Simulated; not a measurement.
**B4C: from a guess to a relaxed structure**

The task: take a trial cell of B4C to zero force and stress.

Method: DFT PBE, scalar-relativistic, plane waves, PAW.

## 1. Starting point

The structure is cubic, space group Pm-3m (No. 221). The conventional cell has a = 3.497 Å, b = 3.497 Å, c = 3.497 Å, α = 90.00°, β = 90.00°, γ = 90.00°. B (site symmetry 4/mmm) is surrounded by 2 C at 1.75 Å. Around B (site symmetry m-3m) lie 12 B at 2.47 Å. C (site symmetry m-3m) is surrounded by 6 B at 1.75 Å.

Coordinates:

```cif
data_structure
_symmetry_space_group_name_H-M 'Pm-3m'
_symmetry_Int_Tables_number 221
_cell_length_a 3.4973
_cell_length_b 3.4973
_cell_length_c 3.4973
_cell_angle_alpha 90.000
_cell_angle_beta 90.000
_cell_angle_gamma 90.000
_cell_volume 42.78
loop_
_atom_site_label
_atom_site_type_symbol
_atom_site_symmetry_multiplicity
_atom_site_Wyckoff_symbol
_atom_site_fract_x
_atom_site_fract_y
_atom_site_fract_z
_atom_site_occupancy
B1 B 3 d 0.50000 0.00000 0.00000 1
B2 B 1 b 0.50000 0.50000 0.50000 1
C1 C 1 a 0.00000 0.00000 0.00000 1
```

The cell is invented: species swapped into a database cell of Co4N (Pm-3m, No. 221), with B on the Co sites and C on the N sites. The dimensions are guesses.

## 2. Probe: one point on a coarse mesh

File input.yaml:

```yaml
crystal:
  lattice:
    - [3.49732333, 0.0, 0.0]
    - [0.0, 3.49732333, 0.0]
    - [0.0, 0.0, 3.49732333]
  atoms:
    - { symbol: B, position: [0.5, 0.0, 0.0] }
    - { symbol: B, position: [0.0, 0.5, 0.0] }
    - { symbol: B, position: [0.0, 0.0, 0.5] }
    - { symbol: B, position: [0.5, 0.5, 0.5] }
    - { symbol: C, position: [0.0, 0.0, 0.0] }
basis:
  ecutwfc: 420
kpoints:
  mp_grid: { grid: [6, 6, 6] }
hamiltonian:
  xc: pbe
scf:
  occupations: { method: gaussian, width: 0.1 }
  lower_state_search: "off"
output:
  forces: true
  stress: true
  eigenvalues: true
```

Run with:

```console
$ dft run input.yaml --threads 1 --pin off --max-ram 2560MiB --backend cpu --events-out ev --progress --plain --runs-dir out
```

Log (excerpt; [...] marks lines left out):

```text
[...]
SCF converged after 6 iterations
Free energy (F): -863.720705 eV
[...]
E sigma→0 (E₀):  -863.715306 eV
Entropy (-TS):   -0.010798 eV (-2.160 meV/atom)
Fermi energy:    8.432002 eV
[...]
--- Forces (eV/Å), atoms counted from 1 ---
  atom   1  B     -0.00000000    -0.00000000     0.00000000
  atom   2  B      0.00000000     0.00000000    -0.00000000
  atom   3  B      0.00000000     0.00000000     0.00000000
  atom   4  B      0.00000000     0.00000000    -0.00000000
  atom   5  C     -0.00000000     0.00000000     0.00000000
[...]
--- Stress (GPa, compression-positive) ---
      -23.692442       0.000000       0.000000
        0.000000     -23.692442       0.000000
        0.000000       0.000000     -23.692442
  P = ⅓ Tr σ = -23.6924 GPa (-236.924 kbar)
--- Band table (eV; the first three rows and the last of 20) ---
  k-point 0: bands = ["-8.0789", "0.7069", "0.7069", "0.7069", "2.4071", "6.0852", "6.0852", "9.0744", "9.0744", "9.0744", "12.1364", "12.1364", "12.1364"]
[...]
```

Wall time 0.43 s (1 thread of AMD EPYC 9R45 (Zen 5), shared host); peak memory 0.31 GiB.

The probe gives pressure -23.7 GPa, largest force 0.00 eV/Å, gap on this mesh none (metal). A cheap, loose relaxation comes first.

## 3. Spin check on a coarse mesh

input.yaml: that of step 2 with these lines changed.

```diff
@@ -10,3 +10,3 @@
     - { symbol: B, position: [0.5, 0.5, 0.5] }
-    - { symbol: C, position: [0.0, 0.0, 0.0] }
+    - { symbol: C, position: [0.0, 0.0, 0.0], spin: 1.0 }
 basis:
@@ -24 +24,4 @@
   eigenvalues: true
+  populations: true
+magnetization:
+  spin_polarized: true
```

Run with:

```console
$ dft run input.yaml --threads 1 --pin off --max-ram 2560MiB --backend cpu --events-out ev --progress --plain --runs-dir out
```

Log (excerpt; [...] marks lines left out):

```text
[...]
SCF converged after 16 iterations
Magnetization: 0.0000 μB (8.0000 up, 8.0000 down)
Absolute magnetization: 0.0000 μB (∫|ρ↑−ρ↓|, with the PAW one-centre terms)
Spin contamination: 0.0000 ħ² per cell (⟨S²⟩ above its minimum at these occupations)
Per-site moments (μB) at R_I (Å): [(1.9624366662803716e-6, 0.7213229368125), (1.9624366662566953e-6, 0.7213229368125), (1.962436666267954e-6, 0.7213229368125), (-2.5052706743568835e-6, 1.0201046800910285), (-1.254480035046996e-7, 0.7213229368125)]
Free energy (F): -863.720705 eV
[...]
E sigma→0 (E₀):  -863.715307 eV
Entropy (-TS):   -0.010798 eV (-2.160 meV/atom)
Fermi energy:    8.432029 eV
[...]
--- Forces (eV/Å), atoms counted from 1 ---
  atom   1  B      0.00000000    -0.00000000     0.00000000
  atom   2  B      0.00000000     0.00000000     0.00000000
  atom   3  B      0.00000000     0.00000000     0.00000000
  atom   4  B      0.00000000    -0.00000000     0.00000000
  atom   5  C     -0.00000000     0.00000000    -0.00000000
[...]
--- Stress (GPa, compression-positive) ---
      -23.692036      -0.000000       0.000000
        0.000000     -23.692036       0.000000
        0.000000       0.000000     -23.692036
  P = ⅓ Tr σ = -23.6920 GPa (-236.920 kbar)
--- Band table (eV; the first three rows and the last of 40) ---
  k-point 0 ↑: bands = ["-8.0789", "0.7070", "0.7070", "0.7070", "2.4071", "6.0852", "6.0852", "9.0744", "9.0744", "9.0744", "12.1364", "12.1364", "12.1364", "14.3507"]
[...]
--- Löwdin populations: 5 sites ---
  site symbol       q [e]    m [muB]
     0      B      2.8117     0.0000
     1      B      2.8117     0.0000
     2      B      2.8117     0.0000
     3      B      3.1877    -0.0000
     4      C      4.2878    -0.0000
  spilling = 0.005582 (of n_electrons = 16.000000)
```

It took 1.2 s on 1 thread of AMD EPYC 9R45 (Zen 5), shared host; peak memory 0.32 GiB.

Per atom:

```tsv
atom	Löwdin electrons
B1	2.81
B2	2.81
B3	2.81
B4	3.19
C5	4.29
```

The same cell is solved with trial moments on C. The largest site moment that stays is 0.00 μB and the cell's total 0.00 μB. The workflow keeps spin only above 0.25 μB on a site, so the next run goes without spin.

## 4. Coarse relaxation

input.yaml: that of step 3 with these lines changed.

```diff
@@ -10,3 +10,3 @@
     - { symbol: B, position: [0.5, 0.5, 0.5] }
-    - { symbol: C, position: [0.0, 0.0, 0.0], spin: 1.0 }
+    - { symbol: C, position: [0.0, 0.0, 0.0] }
 basis:
@@ -24,4 +24,6 @@
   eigenvalues: true
-  populations: true
-magnetization:
-  spin_polarized: true
+relax:
+  adjacent_minimum: "off"
+  f_tol: 0.04
+  max_steps: 70
+  cell: { stress_tol: 0.4 }
```

Run with:

```console
$ dft run input.yaml --threads 1 --pin off --max-ram 2560MiB --backend cpu --events-out ev --progress --plain --runs-dir out
```

Log:

```text
Warning: RAYON_NUM_THREADS=1 ignored (pool sized by the plan → 1); use --threads N
Engine: dft, x86_64-unknown-linux-gnu
Pseudopotentials: kind: paw
Pseudopotential: B, paw, valence charge 3, recommended cutoff 420 eV (normal), B.paw
Pseudopotential: C, paw, valence charge 4, recommended cutoff 420 eV (normal), C.paw
Functional definition: PBE
  parameter kappa = 0.804
  parameter beta = 0.06672455060314922
  exchange = pbe_x(kappa = kappa, mu = beta*pi^2/3)
  correlation = pbe_c(beta = beta)
Crystal: 5 atoms, lattice volume = 42.777 Å³
Basis set: ecut = 420 eV, 847 PW (Γ), exchange–correlation on 48×48×48 points (8 copies of the dense FFT grid, shifted against one another)
Bands: 13, of which v1, the nominal top of the filled ones, is band 8 counted from 1 (7 counted from 0)
Symmetry: 48 space group operations
Space group: Pm-3m (ITA 221), of the structure as read, at distance tolerance 3.5e-5 Å
k-points: 20 of 216
Non-local potential: B, projectors of the file, l = 0: 2, l = 1: 2, l = 2: 1
Non-local potential: C, projectors of the file, l = 0: 2, l = 1: 2, l = 2: 1
PAW form: soft (Blöchl's): semilocal exchange-correlation on the pseudo side does not see the compensation charge
PAW one-centre angular grid: B, 110 points (default); XC on 64 Gauss nodes
PAW one-centre angular grid: C, 110 points (default); XC on 64 Gauss nodes
Initial density: superposition of atomic densities (neutral atoms: chi_scale 0, normalization atom), corrected by the library's trained network
Initial wavefunctions: pseudopotential atomic-orbital guess
Functional: x = pbe(κ = 0.804, μ = 0.2195149727645171), c = pbe(β = 0.06672455060314922)
SCF iter   1: F=—  HF=-863.731438 eV  |F-HF|=—  |Δ(HF+E_count)|=         —  Δρ=7.53e-3  dr2=5.18e-2  ethr=1.77e-3  ⟨swp⟩=4.1  Hψ=1247  notcnv=0
preconditioner: auto → none  [metal: Δε(μ)=0.031 eV  Ē_g=9.299 eV  σ=0.100 eV  W_gap=0.17  n_scr=6 (ndim 8)  ℏωp=22.7 eV  f_vac=0.000  D(μ)=2.27/eV (n_scr^D=18)  sad-step TF]
SCF iter   2: F=—  HF=-863.721564 eV  |F-HF|=—  |Δ(HF+E_count)|=   9.87e-3  Δρ=3.04e-3  dr2=5.45e-3  ethr=3.24e-4  ⟨swp⟩=1.0  Hψ=420  notcnv=0
SCF iter   3: F=—  HF=-863.720711 eV  |F-HF|=—  |Δ(HF+E_count)|=   8.54e-4  Δρ=8.62e-4  dr2=2.13e-4  ethr=3.41e-5  ⟨swp⟩=2.4  Hψ=382  notcnv=0  defer=1
SCF iter   4: F=—  HF=-863.720733 eV  |F-HF|=—  |Δ(HF+E_count)|=   2.28e-5  Δρ=3.22e-4  dr2=5.89e-5  ethr=1.33e-6  ⟨swp⟩=2.6  Hψ=415  notcnv=0  defer=1
SCF iter   5: F=—  HF=-863.720705 eV  |F-HF|=—  |Δ(HF+E_count)|=   2.82e-5  Δρ=4.75e-5  dr2=4.79e-7  ethr=3.68e-7  ⟨swp⟩=2.1  Hψ=389  notcnv=0  defer=1
SCF iter   6: F=-863.720705 eV  HF=-863.720705 eV  |F-HF|=1.28e-8  |Δ(HF+E_count)|=   2.48e-7  Δρ=4.90e-6  dr2=1.62e-8  ethr=6.25e-10  ⟨swp⟩=5.9  Hψ=1171  notcnv=0
SCF 1 converged in 6 iterations: F = -863.720705 eV  dr2 = 1.62e-8
relax step   1: F+E_penalty+E_count = -863.72070544 eV  Δ(F+E_penalty+E_count) = +0.000e0 eV  max|allowed force component| = 3.067e-30 eV/Å  Δτ_max = 0.0000 Å  P = -23.692 GPa  Ω = 42.777 Å³  (6 SCF iters, dr2 threshold 1.00e-7 eV, accepted)
Crystal: 5 atoms, lattice volume = 38.565 Å³
Basis set: ecut = 420 eV, 739 PW (Γ), exchange–correlation on 48×48×48 points (8 copies of the dense FFT grid, shifted against one another)
Initial density: handed on by an earlier stage of this run
Initial wavefunctions: those handed on with the density
iter 1 solved again at ethr=8.49e-4 eV; its pass at ethr=3.10e-3 eV (dr2=1.36e-1 eV) is discarded
SCF iter   1: F=—  HF=-864.268510 eV  |F-HF|=—  |Δ(HF+E_count)|=         —  Δρ=1.78e-2  dr2=1.39e-1  ethr=8.49e-4  ⟨swp⟩=1.0  Hψ=1874  notcnv=0
preconditioner: auto → none  [metal: Δε(μ)=0.068 eV  Ē_g=10.065 eV  σ=0.100 eV  W_gap=0.34  n_scr=6 (ndim 8)  ℏωp=23.9 eV  f_vac=0.000  D(μ)=3.45/eV (n_scr^D=32)]
SCF iter   2: F=—  HF=-864.231210 eV  |F-HF|=—  |Δ(HF+E_count)|=   3.73e-2  Δρ=5.92e-3  dr2=1.27e-2  ethr=8.49e-4  ⟨swp⟩=2.0  Hψ=516  notcnv=0
SCF iter   3: F=—  HF=-864.227304 eV  |F-HF|=—  |Δ(HF+E_count)|=   3.91e-3  Δρ=1.17e-3  dr2=2.91e-4  ethr=7.96e-5  ⟨swp⟩=2.0  Hψ=440  notcnv=0
SCF iter   4: F=—  HF=-864.227333 eV  |F-HF|=—  |Δ(HF+E_count)|=   2.93e-5  Δρ=7.37e-4  dr2=4.43e-4  ethr=1.82e-6  ⟨swp⟩=2.5  Hψ=401  notcnv=0
SCF iter   5: F=—  HF=-864.227236 eV  |F-HF|=—  |Δ(HF+E_count)|=   9.67e-5  Δρ=9.09e-5  dr2=1.97e-6  ethr=1.82e-6  ⟨swp⟩=2.2  Hψ=344  notcnv=0
SCF iter   6: F=-864.227236 eV  HF=-864.227236 eV  |F-HF|=1.46e-7  |Δ(HF+E_count)|=   3.32e-7  Δρ=2.00e-5  dr2=2.11e-7  ethr=3.12e-9  ⟨swp⟩=5.9  Hψ=1252  notcnv=0
SCF 2 converged in 6 iterations: F = -864.227236 eV  dr2 = 2.11e-7
relax step   2: F+E_penalty+E_count = -864.22723577 eV  Δ(F+E_penalty+E_count) = -5.065e-1 eV  max|allowed force component| = 4.552e-31 eV/Å  Δτ_max = 0.0000 Å  P = -13.614 GPa  Ω = 38.565 Å³  energy of the carried Pulay correction = +8.207e-3 eV  (6 SCF iters, dr2 threshold 5.00e-7 eV, accepted)
Crystal: 5 atoms, lattice volume = 34.050 Å³
Basis set: ecut = 420 eV, 691 PW (Γ), exchange–correlation on 48×48×48 points (8 copies of the dense FFT grid, shifted against one another)
iter 1 solved again at ethr=1.41e-3 eV; its pass at ethr=3.10e-3 eV (dr2=2.26e-1 eV) is discarded
SCF iter   1: F=—  HF=-864.436920 eV  |F-HF|=—  |Δ(HF+E_count)|=         —  Δρ=2.49e-2  dr2=2.30e-1  ethr=1.41e-3  ⟨swp⟩=1.0  Hψ=1895  notcnv=0
preconditioner: auto → none  [metal: Δε(μ)=0.089 eV  Ē_g=11.002 eV  σ=0.100 eV  W_gap=0.46  n_scr=6 (ndim 8)  ℏωp=25.5 eV  f_vac=0.000  D(μ)=2.78/eV (n_scr^D=26)]
SCF iter   2: F=—  HF=-864.369664 eV  |F-HF|=—  |Δ(HF+E_count)|=   6.73e-2  Δρ=6.86e-3  dr2=1.42e-2  ethr=1.41e-3  ⟨swp⟩=2.0  Hψ=516  notcnv=0
SCF iter   3: F=—  HF=-864.365001 eV  |F-HF|=—  |Δ(HF+E_count)|=   4.66e-3  Δρ=1.65e-3  dr2=5.29e-4  ethr=8.85e-5  ⟨swp⟩=2.1  Hψ=494  notcnv=0  defer=1
SCF iter   4: F=—  HF=-864.364988 eV  |F-HF|=—  |Δ(HF+E_count)|=   1.32e-5  Δρ=9.99e-4  dr2=6.38e-4  ethr=3.30e-6  ⟨swp⟩=2.5  Hψ=413  notcnv=0  defer=1
SCF iter   5: F=—  HF=-864.364831 eV  |F-HF|=—  |Δ(HF+E_count)|=   1.56e-4  Δρ=1.07e-4  dr2=2.36e-6  ethr=3.30e-6  ⟨swp⟩=2.0  Hψ=326  notcnv=0  defer=1
SCF iter   6: F=—  HF=-864.364844 eV  |F-HF|=—  |Δ(HF+E_count)|=   1.31e-5  Δρ=2.46e-5  dr2=9.86e-8  ethr=3.12e-9  ⟨swp⟩=6.9  Hψ=1308  notcnv=0
SCF iter   7: F=-864.364844 eV  HF=-864.364844 eV  |F-HF|=6.94e-10  |Δ(HF+E_count)|=   2.52e-8  Δρ=5.41e-6  dr2=3.74e-9  ethr=6.16e-10  ⟨swp⟩=2.0  Hψ=858  notcnv=0
SCF 3 converged in 7 iterations: F = -864.364844 eV  dr2 = 3.74e-9
relax step   3: F+E_penalty+E_count = -864.36484412 eV  Δ(F+E_penalty+E_count) = -1.376e-1 eV  max|allowed force component| = 6.311e-31 eV/Å  Δτ_max = 0.0000 Å  P = +6.715 GPa  Ω = 34.050 Å³  energy of the carried Pulay correction = +1.801e-2 eV  (7 SCF iters, dr2 threshold 5.00e-7 eV, accepted)
Crystal: 5 atoms, lattice volume = 35.420 Å³
iter 1 solved again at ethr=1.88e-4 eV; its pass at ethr=3.10e-3 eV (dr2=3.00e-2 eV) is discarded
SCF iter   1: F=—  HF=-864.395144 eV  |F-HF|=—  |Δ(HF+E_count)|=         —  Δρ=8.76e-3  dr2=3.06e-2  ethr=1.88e-4  ⟨swp⟩=1.0  Hψ=1771  notcnv=0
preconditioner: auto → none  [metal: Δε(μ)=0.068 eV  Ē_g=10.578 eV  σ=0.100 eV  W_gap=0.36  n_scr=6 (ndim 8)  ℏωp=25.0 eV  f_vac=0.000  D(μ)=3.36/eV (n_scr^D=32)]
SCF iter   2: F=—  HF=-864.386263 eV  |F-HF|=—  |Δ(HF+E_count)|=   8.88e-3  Δρ=2.47e-3  dr2=2.05e-3  ethr=1.88e-4  ⟨swp⟩=2.0  Hψ=471  notcnv=0
SCF iter   3: F=—  HF=-864.385610 eV  |F-HF|=—  |Δ(HF+E_count)|=   6.53e-4  Δρ=5.56e-4  dr2=7.57e-5  ethr=1.28e-5  ⟨swp⟩=2.1  Hψ=403  notcnv=0
SCF iter   4: F=—  HF=-864.385608 eV  |F-HF|=—  |Δ(HF+E_count)|=   2.28e-6  Δρ=3.24e-4  dr2=5.76e-5  ethr=4.73e-7  ⟨swp⟩=2.5  Hψ=393  notcnv=0
SCF iter   5: F=-864.385595 eV  HF=-864.385595 eV  |F-HF|=3.46e-8  |Δ(HF+E_count)|=   1.34e-5  Δρ=3.62e-5  dr2=2.41e-7  ethr=3.12e-9  ⟨swp⟩=4.7  Hψ=1348  notcnv=0
SCF 4 converged in 5 iterations: F = -864.385595 eV  dr2 = 2.41e-7
relax step   4: F+E_penalty+E_count = -864.38559470 eV  Δ(F+E_penalty+E_count) = -2.075e-2 eV  max|allowed force component| = 6.590e-31 eV/Å  Δτ_max = 0.0000 Å  P = -0.794 GPa  Ω = 35.420 Å³  energy of the carried Pulay correction = +1.492e-2 eV  (5 SCF iters, dr2 threshold 5.00e-7 eV, accepted)
Crystal: 5 atoms, lattice volume = 35.264 Å³
iter 1 solved again at ethr=2.31e-6 eV; its pass at ethr=3.10e-3 eV (dr2=3.70e-4 eV) is discarded
SCF iter   1: F=—  HF=-864.386446 eV  |F-HF|=—  |Δ(HF+E_count)|=         —  Δρ=9.43e-4  dr2=3.48e-4  ethr=2.31e-6  ⟨swp⟩=1.0  Hψ=1518  notcnv=0
preconditioner: auto → none  [metal: Δε(μ)=0.045 eV  Ē_g=10.651 eV  σ=0.100 eV  W_gap=0.25  n_scr=6 (ndim 8)  ℏωp=25.0 eV  f_vac=0.000  D(μ)=3.50/eV (n_scr^D=32)]
SCF iter   2: F=—  HF=-864.386352 eV  |F-HF|=—  |Δ(HF+E_count)|=   9.37e-5  Δρ=2.51e-4  dr2=1.97e-5  ethr=2.18e-6  ⟨swp⟩=2.0  Hψ=399  notcnv=0
SCF iter   3: F=—  HF=-864.386346 eV  |F-HF|=—  |Δ(HF+E_count)|=   6.43e-6  Δρ=5.26e-5  dr2=6.19e-7  ethr=1.23e-7  ⟨swp⟩=2.0  Hψ=395  notcnv=0
SCF iter   4: F=—  HF=-864.386346 eV  |F-HF|=—  |Δ(HF+E_count)|=   1.10e-7  Δρ=3.02e-5  dr2=6.45e-7  ethr=3.12e-9  ⟨swp⟩=5.3  Hψ=1226  notcnv=0
SCF iter   5: F=-864.386345 eV  HF=-864.386345 eV  |F-HF|=3.75e-10  |Δ(HF+E_count)|=   1.54e-7  Δρ=3.49e-6  dr2=2.12e-9  ethr=3.12e-9  ⟨swp⟩=2.5  Hψ=858  notcnv=0
SCF 5 converged in 5 iterations: F = -864.386345 eV  dr2 = 2.12e-9
relax step   5: F+E_penalty+E_count = -864.38634544 eV  Δ(F+E_penalty+E_count) = -7.507e-4 eV  max|allowed force component| = 5.423e-31 eV/Å  Δτ_max = 0.0000 Å  P = -0.032 GPa  Ω = 35.264 Å³  energy of the carried Pulay correction = +1.526e-2 eV  (5 SCF iters, dr2 threshold 5.00e-7 eV, accepted)
Initial wavefunctions: pseudopotential atomic-orbital guess (no wavefunctions were taken with the density)
iter 1 solved again at ethr=6.79e-8 eV; its pass at ethr=3.10e-3 eV (dr2=1.09e-5 eV) is discarded
SCF iter   1: F=—  HF=-864.377802 eV  |F-HF|=—  |Δ(HF+E_count)|=         —  Δρ=5.04e-4  dr2=1.10e-5  ethr=6.79e-8  ⟨swp⟩=3.3  Hψ=2070  notcnv=0
preconditioner: auto → none  [metal: Δε(μ)=0.048 eV  Ē_g=10.648 eV  σ=0.100 eV  W_gap=0.26  n_scr=6 (ndim 8)  ℏωp=25.0 eV  f_vac=0.000  D(μ)=3.49/eV (n_scr^D=32)]
SCF iter   2: F=—  HF=-864.377839 eV  |F-HF|=—  |Δ(HF+E_count)|=   3.77e-5  Δρ=2.52e-4  dr2=2.62e-6  ethr=6.79e-8  ⟨swp⟩=2.1  Hψ=417  notcnv=0
SCF iter   3: F=—  HF=-864.377849 eV  |F-HF|=—  |Δ(HF+E_count)|=   9.90e-6  Δρ=6.06e-5  dr2=1.43e-6  ethr=1.64e-8  ⟨swp⟩=2.0  Hψ=420  notcnv=0
SCF iter   4: F=—  HF=-864.377849 eV  |F-HF|=—  |Δ(HF+E_count)|=   1.51e-7  Δρ=1.27e-5  dr2=5.46e-8  ethr=8.92e-9  ⟨swp⟩=2.1  Hψ=391  notcnv=0
SCF iter   5: F=-864.377849 eV  HF=-864.377849 eV  |F-HF|=4.17e-10  |Δ(HF+E_count)|=   2.71e-9  Δρ=4.58e-6  dr2=2.69e-9  ethr=2.00e-11  ⟨swp⟩=3.2  Hψ=1012  notcnv=0
SCF 6 converged in 5 iterations: F = -864.377849 eV  dr2 = 2.69e-9
relax step   6: F+E_penalty+E_count = -864.37784921 eV  Δ(F+E_penalty+E_count) = +8.496e-3 eV  max|allowed force component| = 5.654e-31 eV/Å  Δτ_max = 0.0000 Å  P = -0.311 GPa  Ω = 35.264 Å³  stress off target by 3.11e-1 GPa  SCF on the basis re-selected at this cell (its energy is not comparable with the rows above)  (5 SCF iters)
basis re-selected at this cell: Δ(F+E_penalty+E_count) = +8.496e-3 eV, ΔP = -0.280 GPa vs the last step (what re-selecting the basis moved, of the pressure what is left beyond the Pulay correction that the steps carried, after the strain that the cell walked since its last selection, with what the two solves' SCF thresholds leave and, on support functions, any second-order correction that the steps lacked; it is no measure of the basis error at this ecutwfc). This SCF's stress stands 3.11e-1 GPa from its target on what of the cell is left free (relax.cell.stress_tol is 4.00e-1 GPa) and its largest allowed force component is 5.65e-31 eV/Å (relax.f_tol is 4.00e-2 eV/Å): within both
SCF converged after 5 iterations
Free energy (F): -864.377849 eV
Harris-Foulkes:  -864.377849 eV  (|F-HF|=4.17e-10)
Internal energy: -864.360416 eV  (E = F + TS)
E sigma→0 (E₀):  -864.369133 eV
Entropy (-TS):   -0.017433 eV (-3.487 meV/atom)
Fermi energy:    11.243963 eV
--- Per-component energies (eV) ---
  E_band       = 57.664502
  E_kinetic    = 272.560183
  E_local      = -148.946057  (includes V_loc(G=0)·N_el)
  E_nonlocal   = 76.236045
  E_hartree    = 41.277150
  E_xc         = -173.442488
  E_vxc        = -208.324416  (∫ρ·V_xc dr)
  E_paw        = -412.563333  (= ΣΔE_a)
  E_vpaw       = -16.415444  (= ΣTr[D̂ρ^β])
  E_aug_tail   = 0.000002  (compensation charges beyond the density's cutoff)
  E_ewald      = -519.481918
  E_smearing   = -0.017433  (= −TS)
  E_closure    = -0.000000  (closes the sum)
  Σ components = -864.377849   (vs F -864.377849, Δ=0.00e0)
--- Forces (eV/Å), atoms counted from 1 ---
  atom   1  B      0.00000000     0.00000000    -0.00000000
  atom   2  B      0.00000000     0.00000000     0.00000000
  atom   3  B     -0.00000000    -0.00000000     0.00000000
  atom   4  B      0.00000000     0.00000000    -0.00000000
  atom   5  C     -0.00000000     0.00000000     0.00000000
  max |Σ_I F_I| component: 4.03e-31 eV/Å
--- Stress (GPa, compression-positive) ---
       -0.311257       0.000000      -0.000000
        0.000000      -0.311257      -0.000000
       -0.000000      -0.000000      -0.311257
  P = ⅓ Tr σ = -0.3113 GPa (-3.113 kbar)
--- Band table (eV; the first three rows and the last of 20) ---
  k-point 0: bands = ["-7.4616", "1.7908", "1.7908", "1.7908", "4.8830", "8.8823", "8.8823", "11.6605", "11.6605", "11.6605", "15.0617", "15.0617", "15.0617"]
  k-point 1: bands = ["-7.2338", "0.4007", "2.0035", "2.0035", "5.7700", "9.1247", "9.3600", "11.1791", "11.1791", "11.9515", "14.2841", "14.5606", "14.5606"]
  k-point 2: bands = ["-6.6500", "-1.5291", "2.5066", "2.5066", "6.7641", "9.0284", "9.8294", "9.8524", "9.8524", "12.7318", "14.3808", "14.6287", "14.6287"]
  k-point 19: bands = ["-4.7647", "1.2454", "1.2454", "1.2454", "3.9655", "3.9655", "3.9655", "6.4444", "17.0263", "17.0263", "19.2259", "19.2259", "19.2259"]
--- Relaxed structure (5 steps of the walk, 5 accepted, 1 SCFs on fresh bases) ---
  F+E_penalty+E_count = -864.37784921 eV   max|allowed force component| = 5.654e-31 eV/Å   (the final SCF, on the basis selected at the relaxed cell)
  cell:  # Å, volume = 35.2637 Å³
    - [3.279261051722967, 7.7037197775489426e-34, -1.7814851985581928e-33]
    - [2.5679065925163143e-34, 3.279261051722967, 2.5679065925163143e-34]
    - [-1.6530898689323772e-33, 6.419766481290785e-35, 3.279261051722967]
  atoms:
    - { symbol: B, position: [0.5, -4.015424898626266e-37, -1.089901043912309e-36] }
    - { symbol: B, position: [-5.506868432390227e-36, 0.5, 5.736321283759292e-38] }
    - { symbol: B, position: [-5.506868432389035e-36, 1.3193538952616624e-36, 0.5] }
    - { symbol: B, position: [0.5, 0.5, 0.5] }
    - { symbol: C, position: [-9.17811405373438e-37, -4.015424898644078e-37, -2.294528513520852e-37] }
```

It took 2.3 s on 1 thread of AMD EPYC 9R45 (Zen 5), shared host; peak memory 0.33 GiB.

Step by step:

```csv
step,energy from step 1 (eV/cell),largest force component (eV/Å),pressure (GPa),volume (Å³)
1,0.0000,0.0000,-23.69,42.78
2,-0.5065,0.0000,-13.61,38.57
3,-0.6441,0.0000,6.71,34.05
4,-0.6649,0.0000,-0.79,35.42
5,-0.6656,0.0000,-0.03,35.26
6,-0.6571,0.0000,-0.31,35.26
```

Step 1 is the start. Step 6 repeats the geometry before it on a plane-wave basis chosen anew for that cell, so its energy need not be comparable with the rows above.

|  | before | after | change |
| --- | --- | --- | --- |
| a (Å) | 3.497 | 3.279 | -6.2 % |
| b (Å) | 3.497 | 3.279 | -6.2 % |
| c (Å) | 3.497 | 3.279 | -6.2 % |
| volume (Å³/atom) | 8.56 | 7.05 | -17.6 % |
| shortest distance (Å) | 1.749 | 1.640 | -6.2 % |
| space group (0.01 Å) | Pm-3m | Pm-3m | same |

Forces and stress were held to the start's 48 operations: a distortion of lower symmetry was not tested.

(Part 1 of 2 ends here.)
